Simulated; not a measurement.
**CO on a SiC(100) slab cut from the F-43m phase: a line through a two-coordinate scan**

One line of a two-coordinate grid on CO on a SiC(100) slab cut from the F-43m phase (24 atoms of substrate and one adsorbate in a 2 × 2 cell): height of the CO axis above the plane of Si21 is varied, at distance C25-O26 = 1.571 Å.

The COD entry's cell or inner coordinates are ideal or old and differ from later refinements, so a difference from it is no clean test against experiment.

Computed with an electronic-structure code (DFT PBE, scalar-relativistic, plane waves, PAW, unless a step's input says otherwise).

12 further runs of the same task are left out: 12 set aside as unsound or not needed. Runs told in other sessions of the task aren't counted.

### Step 1. The structure to begin with

Symmetry: Pm, No. 6, monoclinic system. The conventional cell has a = 6.193 Å, b = 6.193 Å, c = 23.470 Å, α = 90.00°, β = 90.00°, γ = 90.00°. C (site symmetry m) has 2 Si at 1.90 Å in its first shell of neighbours. Si (site symmetry m) has 4 C at 1.90 Å in its first shell of neighbours. Only part of the 22 independent sites is listed.

As a file:

```cif
data_structure
_symmetry_space_group_name_H-M 'Pm'
_symmetry_Int_Tables_number 6
_cell_length_a 6.1935
_cell_length_b 6.1935
_cell_length_c 23.4699
_cell_angle_alpha 90.000
_cell_angle_beta 90.000
_cell_angle_gamma 90.000
_cell_volume 900.29
loop_
_atom_site_label
_atom_site_type_symbol
_atom_site_symmetry_multiplicity
_atom_site_Wyckoff_symbol
_atom_site_fract_x
_atom_site_fract_y
_atom_site_fract_z
_atom_site_occupancy
C1 C 1 a 0.00000 0.00000 0.17043 1
C2 C 1 b 0.00000 0.50000 0.17043 1
C3 C 1 a 0.50000 0.00000 0.17043 1
C4 C 1 b 0.50000 0.50000 0.17043 1
Si1 Si 1 a 0.25000 0.00000 0.21708 1
Si2 Si 1 b 0.25000 0.50000 0.21708 1
Si3 Si 1 a 0.75000 0.00000 0.21708 1
Si4 Si 1 b 0.75000 0.50000 0.21708 1
C5 C 2 c 0.25000 0.75000 0.26373 1
C6 C 2 c 0.75000 0.75000 0.26373 1
Si5 Si 2 c 0.00000 0.75000 0.30932 1
Si6 Si 2 c 0.50000 0.75000 0.30932 1
C7 C 1 a 0.00000 0.00000 0.35621 1
C8 C 1 b 0.00000 0.50000 0.35621 1
C9 C 1 a 0.50000 0.00000 0.35621 1
C10 C 1 b 0.50000 0.50000 0.35621 1
Si7 Si 1 a 0.25000 0.00000 0.40349 1
Si8 Si 1 b 0.25000 0.50000 0.40349 1
Si9 Si 1 a 0.75000 0.00000 0.40349 1
Si10 Si 1 b 0.75000 0.50000 0.40349 1
C11 C 1 b 0.62317 0.50000 0.46485 1
O1 O 1 b 0.87683 0.50000 0.46485 1
```

This is the geometry of the first run shown, built on a cell relaxed beforehand with the same method.

### Step 2. Plan of the line

Atoms count from 1 in the order of the input.

CO lies flat over one site of a rigid substrate while its bond length and height are varied.

First coordinate, distance C25-O26: 8 values from 1.040 to 3.040 Å. Second coordinate, height of the CO axis above the plane of Si21: 8 values from 0.80 to 3.60 Å.

Nothing else is relaxed. Points are written as (first, second).

### Step 3. The run at (1.571 Å, 1.44 Å)

The cell repeats along c, and a dipole correction in the vacuum removes the field between the copies.

Contents of input.yaml:

```yaml
crystal:
  lattice:
    - [6.1934779796, 0.0, 0.0]
    - [0.0, 6.1934779796, 0.0]
    - [0.0, 0.0, 23.4699133999]
  atoms:
    - { symbol: C, position: [0.0, 0.25, 0.1704309655] }
    - { symbol: C, position: [0.0, 0.75, 0.1704309655] }
    - { symbol: C, position: [0.5, 0.25, 0.1704309655] }
    - { symbol: C, position: [0.5, 0.75, 0.1704309655] }
    - { symbol: Si, position: [0.25, 0.25, 0.2170805867] }
    - { symbol: Si, position: [0.25, 0.75, 0.2170805867] }
    - { symbol: Si, position: [0.75, 0.25, 0.2170805867] }
    - { symbol: Si, position: [0.75, 0.75, 0.2170805867] }
    - { symbol: C, position: [0.25, 0.0, 0.2637302078] }
    - { symbol: C, position: [0.25, 0.5, 0.2637302078] }
    - { symbol: C, position: [0.75, 0.0, 0.2637302078] }
    - { symbol: C, position: [0.75, 0.5, 0.2637302078] }
    - { symbol: Si, position: [0.0, 0.0, 0.3093160655] }
    - { symbol: Si, position: [0.0, 0.5, 0.3093160655] }
    - { symbol: Si, position: [0.5, 0.0, 0.3093160655] }
    - { symbol: Si, position: [0.5, 0.5, 0.3093160655] }
    - { symbol: C, position: [0.0, 0.25, 0.3562061165] }
    - { symbol: C, position: [0.0, 0.75, 0.3562061165] }
    - { symbol: C, position: [0.5, 0.25, 0.3562061165] }
    - { symbol: C, position: [0.5, 0.75, 0.3562061165] }
    - { symbol: Si, position: [0.25, 0.25, 0.4034916209] }
    - { symbol: Si, position: [0.25, 0.75, 0.4034916209] }
    - { symbol: Si, position: [0.75, 0.25, 0.4034916209] }
    - { symbol: Si, position: [0.75, 0.75, 0.4034916209] }
    - { symbol: C, position: [0.6231730374, 0.75, 0.4648467685] }
    - { symbol: O, position: [0.8768269626, 0.75, 0.4648467685] }
basis:
  ecutwfc: 420
kpoints:
  mp_grid: { grid: [5, 5, 1] }
hamiltonian:
  xc: pbe
  pseudopotentials: { kind: paw, paw: { folder: soft_1 } }
scf:
  occupations: { method: gaussian, width: 0.05 }
output:
  forces: true
  eigenvalues: true
efield:
  axis: 3
  dipole_correction: true
  ramp_width: 0.04
```

Started as:

```sh
dft run input.yaml --threads 2 --pin off --max-ram 6144MiB --backend cpu --events-out ev --progress --plain --runs-dir out
```

The log of the run, cut to the lines that bear on the results:

```text
Warning: RAYON_NUM_THREADS=2 ignored (pool sized by the plan → 2); use --threads N
[...]
Pseudopotentials: kind: paw
Pseudopotential: C, paw, valence charge 4, recommended cutoff 420 eV (normal), <dir>
Pseudopotential: Si, paw, valence charge 4, recommended cutoff 420 eV (normal), <dir>
Pseudopotential: O, paw, valence charge 6, recommended cutoff 420 eV (normal), <dir>
Functional definition: PBE
[...]
Crystal: 26 atoms, lattice volume = 900.286 Å³
Basis set: ecut = 420 eV, 17611 PW (Γ), exchange–correlation on 90×90×320 points (8 copies of the dense FFT grid, shifted against one another)
Bands: 79, of which v1, the nominal top of the filled ones, is band 53 counted from 1 (52 counted from 0)
Symmetry: 2 space group operations
Space group: Pm (ITA 6), of the structure as read, at distance tolerance 9.7e-5 Å
k-points: 9 of 25 (time reversal used)
[...]
SCF iter   1: F=—  HF=-11454.554453 eV  |F-HF|=—  |Δ(HF+E_count)|=         —  Δρ=8.01e-2  dr2=1.75e2  ethr=3.10e-3  p=-0.000 e·Å  D=-1.42e-7 V/Å  ΔV_dip=0.00 eV  dr2_dipole=4.09e1  V_vac-E_F(+/−)=8.21/8.21 eV  ⟨swp⟩=8.8  Hψ=4243  notcnv=0  defer=82
[...]
SCF iter  19: F=-11433.841282 eV  HF=-11433.841281 eV  |F-HF|=2.77e-7  |Δ(HF+E_count)|=   3.32e-7  Δρ=1.97e-6  dr2=7.15e-8  ethr=9.43e-11  p=0.244 e·Å  D=4.91e-2 V/Å  ΔV_dip=-1.15 eV  dr2_dipole=4.94e-9  V_vac-E_F(+/−)=6.17/7.32 eV  ⟨swp⟩=26.2  Hψ=6597  notcnv=0
[...]
SCF converged after 19 iterations
Free energy (F): -11433.841282 eV
[...]
E sigma→0 (E₀):  -11433.824489 eV
Entropy (-TS):   -0.033585 eV (-1.292 meV/atom)
Fermi energy:    -1.793542 eV
Dipole field:    D = 0.049160 V/Å  (p = 0.244586 e·Å, saw-weighted, corrected)
Work function:   Φ+ = 6.1712 eV   Φ− = 7.3250 eV
Levels:          The Fermi level and band energies are counted from a zero that moves with the ramp; work functions are not
[...]
--- Forces (eV/Å), atoms counted from 1 ---
  atom   1  C      0.03679692     0.00000000     2.04653374
  atom   2  C      0.02056837     0.00000000     1.97479588
  atom   3  C     -0.04425720     0.00000000     1.98275641
  atom   4  C     -0.02796798     0.00000000     1.97829367
  atom   5  Si     0.03894109     0.00000000    -2.19103157
  atom   6  Si    -0.00187270     0.00000000    -2.19676052
  atom   7  Si     0.01521229     0.00000000    -2.16811218
  atom   8  Si    -0.00436046     0.00000000    -2.19111279
[...]
--- Band table (eV; the first three rows and the last of 9) ---
[...]
```

It took 1.8 min on 2 threads of Arm Neoverse N1, shared host; peak memory 1.3 GiB.

Read from this run: work function 6.17 eV (top face), 7.32 eV (bottom face); dipole along +c 0.245 e·Å per cell.

### Step 4. A further run, with the input changed

Changes to input.yaml since step 3:

```diff
@@ -37,3 +37,3 @@
 hamiltonian:
-  xc: pbe
+  xc: pbe96
   pseudopotentials: { kind: paw, paw: { folder: soft_1 } }
@@ -41,2 +41,3 @@
   occupations: { method: gaussian, width: 0.05 }
+  max_iter: 80
 output:
```

Started as:

```sh
dft run input.yaml --threads 2 --pin off --max-ram 6144MiB --backend cpu --events-out ev --progress --plain --runs-dir out
```

The log of the run:

```text
Error: YAML parse error: error: line 38 column 7: hamiltonian.xc: unknown variant `pbe96`, expected one of `lda`, `lda-pw`, `pw92`, `pbe`, `pbesol`, `rpbe`, `revpbe`, `blyp`, `pbe0`, `revpbe0`, `b3lyp`, `b3lyp5`, `hse06`, `wpbeh`, `hiss`, `lc_wpbe`, `cam_b3lyp`, `hf`, `r2scan`, `r2scanh`, `r2scan0`, `r2scan50`
  --> <input>:38:7
   |
36 |   mp_grid: { grid: [5, 5, 1] }
37 | hamiltonian:
38 |   xc: pbe96
   |       ^ hamiltonian.xc: unknown variant `pbe96`, expected one of `lda`, `lda-pw`, `pw92`, `pbe`, `pbesol`, `rpbe`, `revpbe`, `blyp`, `pbe0`, `revpbe0`, `b3lyp`, `b3lyp5`, `hse06`, `wpbeh`, `hiss`, `lc_wpbe`, `cam_b3lyp`, `hf`, `r2scan`, `r2scanh`, `r2scan0`, `r2scan50`
39 |   pseudopotentials: { kind: paw, paw: { folder: soft_1 } }
40 | scf:
   |
```

Wall time 0.04 s (2 threads of Arm Neoverse N1, shared host); peak memory 0.021 GiB.

### Step 5. Why it ended so

Nothing was computed: the input was turned down at the start. It says: «line 38 column 7: hamiltonian.xc: unknown variant `pbe96`, expected one of `lda`, `lda-pw`, `pw92`, `pbe`, `pbesol`, `rpbe`, `revpbe`, `blyp`, ...»

In the input, hamiltonian.xc is pbe96. The method's name matches nothing in the program's list.

The cure: set hamiltonian.xc to pbe. Any name on the list would pass the check; a listed functional of a like name need not be the same functional.

### Step 6. Grid point (1.571 Å, 1.76 Å)

Changes to input.yaml since step 3:

```diff
@@ -30,4 +30,4 @@
     - { symbol: Si, position: [0.75, 0.75, 0.4034916209] }
-    - { symbol: C, position: [0.6231730374, 0.75, 0.4648467685] }
-    - { symbol: O, position: [0.8768269626, 0.75, 0.4648467685] }
+    - { symbol: C, position: [0.6231730374, 0.75, 0.4784812457] }
+    - { symbol: O, position: [0.8768269626, 0.75, 0.4784812457] }
 basis:
```

Started as:

```sh
dft run input.yaml --threads 2 --pin off --max-ram 6144MiB --backend cpu --events-out ev --progress --plain --runs-dir out
```

The log of the run, cut to the lines that bear on the results:

```text
[...]
SCF converged after 22 iterations
Free energy (F): -11434.823958 eV
[...]
E sigma→0 (E₀):  -11434.806391 eV
Entropy (-TS):   -0.035134 eV (-1.351 meV/atom)
Fermi energy:    -1.757821 eV
Dipole field:    D = 0.051841 V/Å  (p = 0.257925 e·Å, saw-weighted, corrected)
Work function:   Φ+ = 6.1253 eV   Φ− = 7.3420 eV
Levels:          The Fermi level and band energies are counted from a zero that moves with the ramp; work functions are not
[...]
--- Forces (eV/Å), atoms counted from 1 ---
  atom   1  C      0.03226245     0.00000000     2.05107783
  atom   2  C      0.00260666     0.00000000     1.98394436
  atom   3  C     -0.03252112     0.00000000     1.97899170
  atom   4  C     -0.00251000     0.00000000     1.99129811
  atom   5  Si     0.06221182     0.00000000    -2.18554355
  atom   6  Si    -0.00628794     0.00000000    -2.21291025
  atom   7  Si    -0.04074576     0.00000000    -2.16062555
  atom   8  Si    -0.01307360     0.00000000    -2.19365234
[...]
--- Band table (eV; the first three rows and the last of 9) ---
[...]
```

Run time: 1.8 min. Hardware: 2 threads of Arm Neoverse N1, shared host; peak memory 1.3 GiB.

This gives work function 6.13 eV (top face), 7.34 eV (bottom face); dipole along +c 0.258 e·Å per cell.

### Step 7. Point (1.571 Å, 2.08 Å)

Changes to input.yaml since step 6:

```diff
@@ -30,4 +30,4 @@
     - { symbol: Si, position: [0.75, 0.75, 0.4034916209] }
-    - { symbol: C, position: [0.6231730374, 0.75, 0.4784812457] }
-    - { symbol: O, position: [0.8768269626, 0.75, 0.4784812457] }
+    - { symbol: C, position: [0.6231730374, 0.75, 0.4921157229] }
+    - { symbol: O, position: [0.8768269626, 0.75, 0.4921157229] }
 basis:
```

Started as:

```sh
dft run input.yaml --threads 2 --pin off --max-ram 6144MiB --backend cpu --events-out ev --progress --plain --runs-dir out
```

The log of the run, cut to the lines that bear on the results:

```text
[...]
SCF converged after 20 iterations
Free energy (F): -11434.442002 eV
[...]
E sigma→0 (E₀):  -11434.425590 eV
Entropy (-TS):   -0.032823 eV (-1.262 meV/atom)
Fermi energy:    -1.699050 eV
Dipole field:    D = 0.057750 V/Å  (p = 0.287323 e·Å, saw-weighted, corrected)
Work function:   Φ+ = 5.9955 eV   Φ− = 7.3509 eV
Levels:          The Fermi level and band energies are counted from a zero that moves with the ramp; work functions are not
[...]
--- Forces (eV/Å), atoms counted from 1 ---
  atom   1  C      0.02990285     0.00000000     2.05384691
  atom   2  C     -0.01012059     0.00000000     2.00016813
  atom   3  C     -0.02481999     0.00000000     1.99490212
  atom   4  C      0.00985682     0.00000000     2.00174473
  atom   5  Si     0.06348556     0.00000000    -2.18894775
  atom   6  Si    -0.00204233     0.00000000    -2.24752082
  atom   7  Si    -0.05857468     0.00000000    -2.19889503
  atom   8  Si    -0.01693569     0.00000000    -2.21768327
[...]
--- Band table (eV; the first three rows and the last of 9) ---
[...]
```

It took 1.9 min on 2 threads of Arm Neoverse N1, shared host; peak memory 1.3 GiB.

This gives work function 6.00 eV (top face), 7.35 eV (bottom face); dipole along +c 0.287 e·Å per cell.

### Step 8. The run at (1.571 Å, 2.60 Å)

Changes to input.yaml since step 7:

```diff
@@ -30,4 +30,4 @@
     - { symbol: Si, position: [0.75, 0.75, 0.4034916209] }
-    - { symbol: C, position: [0.6231730374, 0.75, 0.4921157229] }
-    - { symbol: O, position: [0.8768269626, 0.75, 0.4921157229] }
+    - { symbol: C, position: [0.6231730374, 0.75, 0.5142717484] }
+    - { symbol: O, position: [0.8768269626, 0.75, 0.5142717484] }
 basis:
```

Started as:

```sh
dft run input.yaml --threads 2 --pin off --max-ram 6144MiB --backend cpu --events-out ev --progress --plain --runs-dir out
```

The log of the run, cut to the lines that bear on the results:

```text
Warning: RAYON_NUM_THREADS=2 ignored (pool sized by the plan → 2); use --threads N
[...]
[... 5 set-up lines as earlier in the session ...]
[...]
Crystal: 26 atoms, lattice volume = 900.286 Å³
Basis set: ecut = 420 eV, 17611 PW (Γ), exchange–correlation on 90×90×320 points (8 copies of the dense FFT grid, shifted against one another)
Bands: 79, of which v1, the nominal top of the filled ones, is band 53 counted from 1 (52 counted from 0)
[... 2 set-up lines as earlier in the session ...]
k-points: 9 of 25 (time reversal used)
[...]
SCF converged after 18 iterations
Free energy (F): -11434.001192 eV
[...]
E sigma→0 (E₀):  -11433.987193 eV
Entropy (-TS):   -0.027998 eV (-1.077 meV/atom)
Fermi energy:    -1.659242 eV
Dipole field:    D = 0.060878 V/Å  (p = 0.302888 e·Å, saw-weighted, corrected)
Work function:   Φ+ = 5.9146 eV   Φ− = 7.3434 eV
Levels:          The Fermi level and band energies are counted from a zero that moves with the ramp; work functions are not
[...]
--- Forces (eV/Å), atoms counted from 1 ---
  atom   1  C      0.02290872     0.00000000     2.02539734
  atom   2  C     -0.00514655     0.00000000     2.01088705
  atom   3  C     -0.01853878     0.00000000     2.00786027
  atom   4  C      0.00403387     0.00000000     2.01445614
  atom   5  Si     0.02440149     0.00000000    -2.17011933
  atom   6  Si     0.00186724     0.00000000    -2.21189984
  atom   7  Si    -0.02862580     0.00000000    -2.19216384
  atom   8  Si    -0.00744381     0.00000000    -2.20701243
[...]
--- Band table (eV; the first three rows and the last of 9) ---
[...]
```

Wall time 2 min (2 threads of Arm Neoverse N1, shared host); peak memory 1.3 GiB.

Read from this run: work function 5.91 eV (top face), 7.34 eV (bottom face); dipole along +c 0.303 e·Å per cell.

[end of part 1 of 2]
